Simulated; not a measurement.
# TiO2 (Anatase): field gradients as cell or settings change, part 3 of 4

Aim: follow the field gradients at the nuclei of TiO2 (Anatase) through further changes. The cell is a COD entry. Its positions were relaxed in an earlier run. Planned: z stretched by -3 %, ions relaxed; z stretched by -2 %, ions relaxed; z stretched by -1 %, ions relaxed; z stretched by +1 %, ions relaxed.

DFT, PBE, plane-wave PAW, default files, scalar-relativistic, frozen cores. Earlier steps stand in the parts before.

**4. Z stretched by -1 %, ions relaxed**

File input.yaml:

```yaml
crystal:
  lattice:
    - [-1.8921, 1.8921, 4.709727]
    - [1.8921, -1.8921, 4.709727]
    - [1.8921, 1.8921, -4.709727]
  atoms:
    - { symbol: Ti, position: [0.0, 0.0, 0.0] }
    - { symbol: Ti, position: [0.75, 0.25, 0.5] }
    - { symbol: O, position: [0.2087869428, 0.2087869428, 0.0] }
    - { symbol: O, position: [0.9587869428, 0.4587869428, 0.5] }
    - { symbol: O, position: [0.5412130572, 0.0412130572, 0.5] }
    - { symbol: O, position: [0.7912130572, 0.7912130572, 0.0] }
kpoints:
  mp_grid: { grid: [11, 11, 11] }
scf:
  occupations: { method: fermi_dirac, width: 0.02 }
hamiltonian:
  xc: pbe
  pseudopotentials: { kind: paw, frozen_core: stored }
output:
  forces: true
  stress: true
  populations: true
  efg: { quadrupole_moments_barn: { Ti: 0.247, O: -0.02558 } }
  write_density: true
  write_potential: true
  elf: true
  volumetric_format: npy
relax:
  f_tol: 0.02
  max_steps: 60
```

The run is started by

```console
$ dft run input.yaml --threads 1 --pin off --max-ram 3072MiB --backend cpu --events-out ev --progress --plain --runs-dir out
```

Output:

```text
Warning: output.stress: scf.convergence.dr2_threshold = 1e-7 eV (the SCF's general default) is looser than the 6e-10 eV advised for a printed stress (1e-10 eV for each atom of the cell: 6). What an SCF threshold leaves in a stress goes as its square root, and in the free energy as the threshold itself, and one threshold admits the most on a small cell: of the crystals measured, under no hybrid functional and no lock of the moments, on runs that ended without the residual-converged pass, on stresses that held no estimate of that error, the worst erred by over 100 MPa in a component at 1e-7 eV an atom and by under 5 at 1e-10. Every solve of this run answers to scf.convergence.dr2_threshold, and the tensor of one is reported: a single SCF on the reported geometry and on this run's grids (its basis.xc_grid and basis.ecutrho_ratio typed), with scf.convergence.dr2_threshold at 6e-10 eV or tighter, prints it and tightens no other solve. Else set scf.convergence.dr2_threshold to 6e-10 eV or tighter. The threshold is an SCF's pass mark: one that does not reach it within its budget of iterations ends unconverged, or closes short of it on a stop that the run arms, and scf.convergence.dr2_threshold's page says what that costs each kind of run
Warning: RAYON_NUM_THREADS=1 ignored (pool sized by the plan → 1); use --threads N
Engine: dft, x86_64-unknown-linux-gnu
Pseudopotentials: kind: paw
Pseudopotential: Ti, paw, valence charge 12, recommended cutoff 420 eV (normal), Ti.paw
Pseudopotential: O, paw, valence charge 6, recommended cutoff 420 eV (normal), O.paw
Functional definition: PBE
  parameter kappa = 0.804
  parameter beta = 0.06672455060314922
  exchange = pbe_x(kappa = kappa, mu = beta*pi^2/3)
  correlation = pbe_c(beta = beta)
Crystal: 6 atoms, lattice volume = 67.444 Å³
Basis set: ecut = 420 eV, 1299 PW (Γ), exchange–correlation on 80×80×80 points (8 copies of the dense FFT grid, shifted against one another)
Bands: 30, of which v1, the nominal top of the filled ones, is band 24 counted from 1 (23 counted from 0)
Symmetry: 16 space group operations
Space group: I41/amd (ITA 141), of the structure as read, at distance tolerance 4.1e-5 Å
k-points: 126 of 1331
Non-local potential: Ti, projectors of the file, l = 0: 3, l = 1: 2, l = 2: 3, l = 3: 1
Non-local potential: O, projectors of the file, l = 0: 2, l = 1: 2, l = 2: 1
PAW form: soft (Blöchl's): semilocal exchange-correlation on the pseudo side does not see the compensation charge
PAW one-centre angular grid: Ti, 590 points (default); XC on 64 Gauss nodes
PAW one-centre angular grid: O, 110 points (default); XC on 64 Gauss nodes
Initial density: superposition of atomic densities (neutral atoms: chi_scale 0, normalization atom), corrected by the library's trained network
Initial wavefunctions: pseudopotential atomic-orbital guess
Functional: x = pbe(κ = 0.804, μ = 0.2195149727645171), c = pbe(β = 0.06672455060314922)
SCF iter   1: F=—  HF=-7277.441036 eV  |F-HF|=—  |Δ(HF+E_count)|=         —  Δρ=3.52e-3  dr2=3.60e-3  ethr=1.77e-3  ⟨swp⟩=5.6  Hψ=15743  notcnv=0
preconditioner: auto → none  [insulator: Δε(μ)=2.132 eV  Ē_g=9.722 eV  σ=0.020 eV  W_gap=1.00  n_scr=14 (ndim 8)  ℏωp=25.6 eV  f_vac=0.099  D(μ)=0.00/eV (n_scr^D=0)  ε∞_Penn≈7.9]
SCF iter   2: F=—  HF=-7277.442659 eV  |F-HF|=—  |Δ(HF+E_count)|=   1.62e-3  Δρ=2.90e-3  dr2=4.43e-3  ethr=7.51e-6  ⟨swp⟩=2.9  Hψ=8191  notcnv=0  defer=203
SCF iter   3: F=—  HF=-7277.442282 eV  |F-HF|=—  |Δ(HF+E_count)|=   3.76e-4  Δρ=1.40e-3  dr2=8.46e-4  ethr=7.51e-6  ⟨swp⟩=2.0  Hψ=6119  notcnv=0  defer=203
SCF iter   4: F=—  HF=-7277.442437 eV  |F-HF|=—  |Δ(HF+E_count)|=   1.54e-4  Δρ=4.68e-4  dr2=8.12e-5  ethr=1.76e-6  ⟨swp⟩=2.0  Hψ=4528  notcnv=0  defer=203
iter 5 did not close the SCF: its close was put off for the readings that it lacked (scf_convergence_deferred on its scf_iter line)
SCF iter   5: F=-7277.442473 eV  HF=-7277.442472 eV  |F-HF|=5.76e-7  |Δ(HF+E_count)|=   3.54e-5  Δρ=7.32e-5  dr2=1.70e-6  ethr=1.69e-7  ⟨swp⟩=2.0  Hψ=4823  notcnv=0  defer=203
SCF iter   6: F=-7277.442474 eV  HF=-7277.442474 eV  |F-HF|=1.23e-8  |Δ(HF+E_count)|=   1.66e-6  Δρ=6.84e-6  dr2=1.09e-8  ethr=3.54e-9  ⟨swp⟩=6.8  Hψ=25356  notcnv=0
SCF 1 converged in 6 iterations: F = -7277.442474 eV  dr2 = 1.09e-8
relax step   1: F+E_penalty+E_count = -7277.44247374 eV  Δ(F+E_penalty+E_count) = +0.000e0 eV  max|allowed force component| = 1.965e-1 eV/Å  Δτ_max = 0.0000 Å  (6 SCF iters, dr2 threshold 1.00e-5 eV, accepted)
Initial density: handed on by an earlier stage of this run
Initial wavefunctions: those handed on with the density
iter 1 solved again at ethr=5.63e-7 eV; its pass at ethr=3.10e-3 eV (dr2=2.70e-4 eV) is discarded
SCF iter   1: F=—  HF=-7277.445973 eV  |F-HF|=—  |Δ(HF+E_count)|=         —  Δρ=6.96e-4  dr2=2.82e-4  ethr=5.63e-7  ⟨swp⟩=2.0  Hψ=11504  notcnv=0  defer=201
preconditioner: auto → none  [insulator: Δε(μ)=2.089 eV  Ē_g=9.690 eV  σ=0.020 eV  W_gap=1.00  n_scr=14 (ndim 8)  ℏωp=25.6 eV  f_vac=0.098  D(μ)=0.00/eV (n_scr^D=0)  ε∞_Penn≈8.0]
SCF iter   2: F=—  HF=-7277.445847 eV  |F-HF|=—  |Δ(HF+E_count)|=   1.25e-4  Δρ=2.75e-4  dr2=3.17e-5  ethr=5.63e-7  ⟨swp⟩=2.0  Hψ=5549  notcnv=0  defer=201
SCF iter   3: F=—  HF=-7277.445854 eV  |F-HF|=—  |Δ(HF+E_count)|=   6.39e-6  Δρ=2.85e-4  dr2=5.33e-5  ethr=6.60e-8  ⟨swp⟩=2.0  Hψ=5595  notcnv=0  defer=201
SCF iter   4: F=-7277.445844 eV  HF=-7277.445844 eV  |F-HF|=5.69e-7  |Δ(HF+E_count)|=   9.50e-6  Δρ=7.81e-5  dr2=1.80e-6  ethr=5.03e-9  ⟨swp⟩=7.8  Hψ=26733  notcnv=0
SCF 2 converged in 4 iterations: F = -7277.445844 eV  dr2 = 1.80e-6
relax step   2: F+E_penalty+E_count = -7277.44584361 eV  Δ(F+E_penalty+E_count) = -3.370e-3 eV  max|allowed force component| = 1.054e-1 eV/Å  Δτ_max = 0.0056 Å  (4 SCF iters, dr2 threshold 2.41e-6 eV, accepted)
SCF iter   1: F=—  HF=-7277.447396 eV  |F-HF|=—  |Δ(HF+E_count)|=         —  Δρ=8.32e-4  dr2=3.83e-4  ethr=7.99e-6  ⟨swp⟩=2.0  Hψ=8231  notcnv=0  defer=202
preconditioner: auto → none  [insulator: Δε(μ)=2.065 eV  Ē_g=9.679 eV  σ=0.020 eV  W_gap=1.00  n_scr=14 (ndim 8)  ℏωp=25.6 eV  f_vac=0.097  D(μ)=0.00/eV (n_scr^D=0)  ε∞_Penn≈8.0]
SCF iter   2: F=—  HF=-7277.447258 eV  |F-HF|=—  |Δ(HF+E_count)|=   1.38e-4  Δρ=3.36e-4  dr2=4.29e-5  ethr=7.99e-7  ⟨swp⟩=2.2  Hψ=6202  notcnv=0  defer=202
SCF iter   3: F=—  HF=-7277.447266 eV  |F-HF|=—  |Δ(HF+E_count)|=   7.11e-6  Δρ=2.88e-4  dr2=5.32e-5  ethr=8.95e-8  ⟨swp⟩=2.0  Hψ=5594  notcnv=0  defer=202
SCF iter   4: F=—  HF=-7277.447256 eV  |F-HF|=—  |Δ(HF+E_count)|=   9.07e-6  Δρ=9.74e-5  dr2=3.34e-6  ethr=8.95e-8  ⟨swp⟩=2.0  Hψ=5216  notcnv=0  defer=202
SCF iter   5: F=-7277.447257 eV  HF=-7277.447257 eV  |F-HF|=3.59e-8  |Δ(HF+E_count)|=   9.73e-8  Δρ=2.23e-5  dr2=1.05e-7  ethr=1.45e-9  ⟨swp⟩=8.9  Hψ=23792  notcnv=0
SCF 3 converged in 5 iterations: F = -7277.447257 eV  dr2 = 1.05e-7
relax step   3: F+E_penalty+E_count = -7277.44725657 eV  Δ(F+E_penalty+E_count) = -1.413e-3 eV  max|allowed force component| = 3.123e-3 eV/Å  Δτ_max = 0.0065 Å  (5 SCF iters, dr2 threshold 6.94e-7 eV, accepted)
iter 1 solved again at ethr=2.48e-10 eV; its pass at ethr=3.10e-3 eV (dr2=1.19e-7 eV) is discarded
SCF iter   1: F=—  HF=-7277.447276 eV  |F-HF|=—  |Δ(HF+E_count)|=         —  Δρ=2.23e-5  dr2=1.17e-7  ethr=2.48e-10  ⟨swp⟩=1.0  Hψ=10584  notcnv=0  defer=202
preconditioner: auto → none  [insulator: Δε(μ)=2.068 eV  Ē_g=9.678 eV  σ=0.020 eV  W_gap=1.00  n_scr=14 (ndim 8)  ℏωp=25.6 eV  f_vac=0.097  D(μ)=0.00/eV (n_scr^D=0)  ε∞_Penn≈8.0]
SCF iter   2: F=—  HF=-7277.447257 eV  |F-HF|=—  |Δ(HF+E_count)|=   1.99e-5  Δρ=1.68e-5  dr2=1.41e-7  ethr=2.44e-10  ⟨swp⟩=2.3  Hψ=6641  notcnv=0  defer=202
SCF iter   3: F=-7277.447257 eV  HF=-7277.447257 eV  |F-HF|=2.43e-8  |Δ(HF+E_count)|=   5.22e-9  Δρ=1.10e-5  dr2=4.70e-8  ethr=2.08e-10  ⟨swp⟩=6.0  Hψ=22861  notcnv=0
SCF 4 converged in 3 iterations: F = -7277.447257 eV  dr2 = 4.70e-8
relax step   4: F+E_penalty+E_count = -7277.44725657 eV  Δ(F+E_penalty+E_count) = +2.847e-10 eV  max|allowed force component| = 3.230e-3 eV/Å  Δτ_max = 0.0000 Å  (3 SCF iters, accepted)
NSCF: frozen V_eff on 126 k-points
the band table was solved once a step of the walk had ended and its energy, with any forces and stress, was formed, with the checks that follow a solve (17798 applications of the Hamiltonian). They found nothing against the state; the energy, forces and stress were not computed again (output.eigenvalues in the input reference)
SCF converged after 3 iterations
Free energy (F): -7277.447257 eV
Harris-Foulkes:  -7277.447257 eV  (|F-HF|=2.43e-8)
Internal energy: -7277.447257 eV  (E = F + TS)
E sigma→0 (E₀):  -7277.447257 eV
Fermi energy:    8.546905 eV
--- Per-component energies (eV) ---
  E_band       = -449.338462
  E_kinetic    = 1249.330659
  E_local      = -3543.190006  (includes V_loc(G=0)·N_el)
  E_nonlocal   = 196.600002
  E_hartree    = 1374.437134
  E_xc         = -493.176894
  E_vxc        = -624.602844  (∫ρ·V_xc dr)
  E_paw        = -2722.442023  (= ΣΔE_a)
  E_vpaw       = -476.362605  (= ΣTr[D̂ρ^β])
  E_aug_tail   = 0.010057  (compensation charges beyond the density's cutoff)
  E_ewald      = -3339.016185
  E_smearing   = -0.000000  (= −TS)
  E_closure    = -0.000000  (closes the sum)
  Σ components = -7277.447257   (vs F -7277.447257, Δ=0.00e0)
--- Forces (eV/Å), atoms counted from 1 ---
  atom   1  Ti     0.00000000     0.00000000     0.00000000
  atom   2  Ti     0.00000000     0.00000000     0.00000000
  atom   3  O      0.00000000     0.00000000     0.00322952
  atom   4  O     -0.00000000     0.00000000     0.00322952
  atom   5  O     -0.00000000     0.00000000    -0.00322952
  atom   6  O     -0.00000000    -0.00000000    -0.00322952
  max |Σ_I F_I| component: 3.55e-18 eV/Å
--- Stress (GPa, compression-positive) ---
        6.325868       0.000000       0.000000
        0.000000       6.325868       0.000000
        0.000000       0.000000       6.884484
  P = ⅓ Tr σ = 6.5121 GPa (65.121 kbar)
--- PAW observables at the nuclei: V_zz in 10²¹ V/m², potentials from the cell's mean, atoms counted from 1 ---
  atom   1  Ti V_zz =    +1.077838   η = 0.0000   by run symmetry: allowed   C_q = +6.4373 MHz
            electrostatic potential = -2525.987105 V   contact ρ = none
  atom   2  Ti V_zz =    +1.077838   η = 0.0000   by run symmetry: allowed   C_q = +6.4373 MHz
            electrostatic potential = -2525.987105 V   contact ρ = none
  atom   3  O  V_zz =    +1.908634   η = 0.5371   by run symmetry: allowed   C_q = -1.1805 MHz
            electrostatic potential = -623.521548 V   contact ρ = none
  atom   4  O  V_zz =    +1.908634   η = 0.5371   by run symmetry: allowed   C_q = -1.1805 MHz
            electrostatic potential = -623.521548 V   contact ρ = none
  atom   5  O  V_zz =    +1.908634   η = 0.5371   by run symmetry: allowed   C_q = -1.1805 MHz
            electrostatic potential = -623.521548 V   contact ρ = none
  atom   6  O  V_zz =    +1.908634   η = 0.5371   by run symmetry: allowed   C_q = -1.1805 MHz
            electrostatic potential = -623.521548 V   contact ρ = none
--- Band table (eV; the first three rows and the last of 126) ---
  k-point 0: bands = ["-48.8550", "-48.7892", "-25.3441", "-25.1019", "-25.1019", "-25.0245", "-25.0245", "-24.9328", "-10.2201", "-9.2298", "-9.0336", "-8.7380", "3.5526", "3.6900", "3.6900", "4.0254", "5.3648", "5.3648", "5.4396", "6.7189", "6.7290", "6.7290", "6.9710", "6.9710", "9.5689", "10.3468", "11.3963", "11.3963", "11.4534", "11.4534"]
  k-point 1: bands = ["-48.8533", "-48.7902", "-25.3435", "-25.1181", "-25.1070", "-25.0334", "-25.0242", "-24.9292", "-10.1385", "-9.1782", "-8.9991", "-8.7124", "3.5077", "3.5275", "3.5884", "4.0303", "5.1985", "5.4361", "5.5287", "6.5290", "6.5446", "6.5557", "6.7280", "7.0857", "9.9393", "10.4019", "11.0471", "11.2812", "11.2937", "11.4312"]
  k-point 2: bands = ["-48.8486", "-48.7933", "-25.3419", "-25.1582", "-25.1202", "-25.0570", "-25.0217", "-24.9247", "-9.9102", "-9.0425", "-8.9031", "-8.6442", "3.1419", "3.3484", "3.4510", "4.0883", "4.8294", "5.3160", "5.5612", "5.7722", "6.0163", "6.3397", "6.8366", "7.1825", "10.4582", "10.6517", "10.6525", "11.1056", "11.2002", "11.5644"]
  k-point 125: bands = ["-48.8227", "-48.8214", "-25.1713", "-25.1475", "-25.1265", "-25.1067", "-24.9991", "-24.9978", "-9.6098", "-9.5628", "-9.0150", "-8.9852", "3.5349", "3.7934", "3.8110", "3.8722", "5.2728", "5.3751", "6.0354", "6.1445", "6.1595", "6.3485", "7.1765", "7.2037", "9.9985", "10.1231", "11.1602", "11.2448", "11.2946", "11.6513"]
--- Relaxed structure (4 steps of the walk, 4 accepted, 0 SCFs on fresh bases) ---
  F+E_penalty+E_count = -7277.44725657 eV   max|allowed force component| = 3.230e-3 eV/Å
  atoms:
    - { symbol: Ti, position: [-4.604097742758782e-20, -4.604097742758783e-20, -1.4115126922827744e-35] }
    - { symbol: Ti, position: [0.75, 0.25000000000000006, 0.5] }
    - { symbol: O, position: [0.2100707444990668, 0.2100707444990668, 2.2862529522890012e-35] }
    - { symbol: O, position: [0.9600707444990668, 0.4600707444990667, 0.5000000000000001] }
    - { symbol: O, position: [0.5399292555009334, 0.03992925550093321, 0.5000000000000001] }
    - { symbol: O, position: [0.7899292555009332, 0.7899292555009332, -2.5844598591093058e-36] }
--- Löwdin populations: 6 sites ---
  site symbol       q [e]
     0     Ti     10.6497
     1     Ti     10.6497
     2      O      6.6357
     3      O      6.6357
     4      O      6.6357
     5      O      6.6357
  spilling = 0.003286 (of n_electrons = 48.000000)
```

Wall time 1.8 min (1 thread of Intel Xeon at 2.50GHz (Skylake/Cascade Lake), shared host); peak memory 0.57 GiB.

Step by step:

```tsv
step	energy change (eV)	largest force component (eV/Å)
1	0.0000	0.197
2	-0.0034	0.105
3	-0.0048	0.003
4	-0.0048	0.003
```

Atom 6 and its like (O) moved farthest, 0.012 Å; the mean move was 0.008 Å.

The run ends with gap on the mesh 2.07 eV, largest force 0.003 eV/Å, pressure 6.5 GPa.

What changed since step 2 (V_zz in 10²¹ V/m²):

```tsv
site	atoms	V_zz, step 2	V_zz, step 4	η, step 2	η, step 4
Ti	1, 2	0.82	1.08	0.00	0.00
O	3, 4, 5, …	1.89	1.91	0.61	0.54
```

The sizes of the gradients above 0.15 moved by 31 % at Ti (0.82 to 1.08). With rigid cores the core electrons don't respond to the crystal's field.

The maps below are laid out on this run's own conventional cell (a, b, c = 3.784, 3.784, 9.419 Å).

Density in a lattice plane of the grid's cell (edges 3.78 and 9.42 Å, at 0.000 of the third edge), which holds Ti and O.

Values in e/Å³, 12 rows by 6 columns:
```
 1.31  0.37  1.06  4.40  1.06  0.37
 4.40  1.06  0.37  1.31  0.37  1.06
 4.82  1.24  3.27 10.02  3.27  1.24
 0.14  0.11  0.31  1.31  0.31  0.11
 0.02  0.08  0.98  4.40  0.98  0.08
 0.02  0.07  1.01  4.82  1.01  0.07
 0.02  0.02  0.07  0.14  0.07  0.02
 0.14  0.07  0.02  0.02  0.02  0.07
 4.82  1.01  0.07  0.02  0.07  1.01
 4.40  0.98  0.08  0.02  0.08  0.98
 1.31  0.31  0.11  0.14  0.11  0.31
10.02  3.27  1.24  4.82  1.24  3.27
```
Columns run along the first of these edges and rows up along the second, over one cell in 6 and 12 even steps from the bottom left corner. Atoms in the plane (fractional): Ti at (0.00, 0.00), Ti at (0.50, 0.75), O at (0.00, 0.21), O at (0.50, 0.96), O at (0.50, 0.54), O at (0.00, 0.79).

ELF in the same plane.

Values, 12 rows by 6 columns:
```
0.37 0.08 0.72 0.73 0.72 0.08
0.73 0.72 0.08 0.37 0.08 0.72
0.73 0.71 0.58 0.00 0.58 0.71
0.42 0.10 0.09 0.37 0.09 0.10
0.01 0.20 0.80 0.73 0.80 0.20
0.00 0.16 0.80 0.73 0.80 0.16
0.01 0.01 0.18 0.42 0.18 0.01
0.42 0.18 0.01 0.01 0.01 0.18
0.73 0.80 0.16 0.00 0.16 0.80
0.73 0.80 0.20 0.01 0.20 0.80
0.37 0.09 0.10 0.42 0.10 0.09
0.00 0.58 0.71 0.73 0.71 0.58
```
Columns run along the first of these edges and rows up along the second, over one cell in 6 and 12 even steps from the bottom left corner. Atoms in the plane (fractional): Ti at (0.00, 0.00), Ti at (0.50, 0.75), O at (0.00, 0.21), O at (0.50, 0.96), O at (0.50, 0.54), O at (0.00, 0.79).

Both are smooth fields of the valence electrons: close to the nuclei they are not physical.

Outside the cores ELF peaks at 0.84 in the shell around O, 0.6 Å from O.

(Part 3 of 4 ends here.)
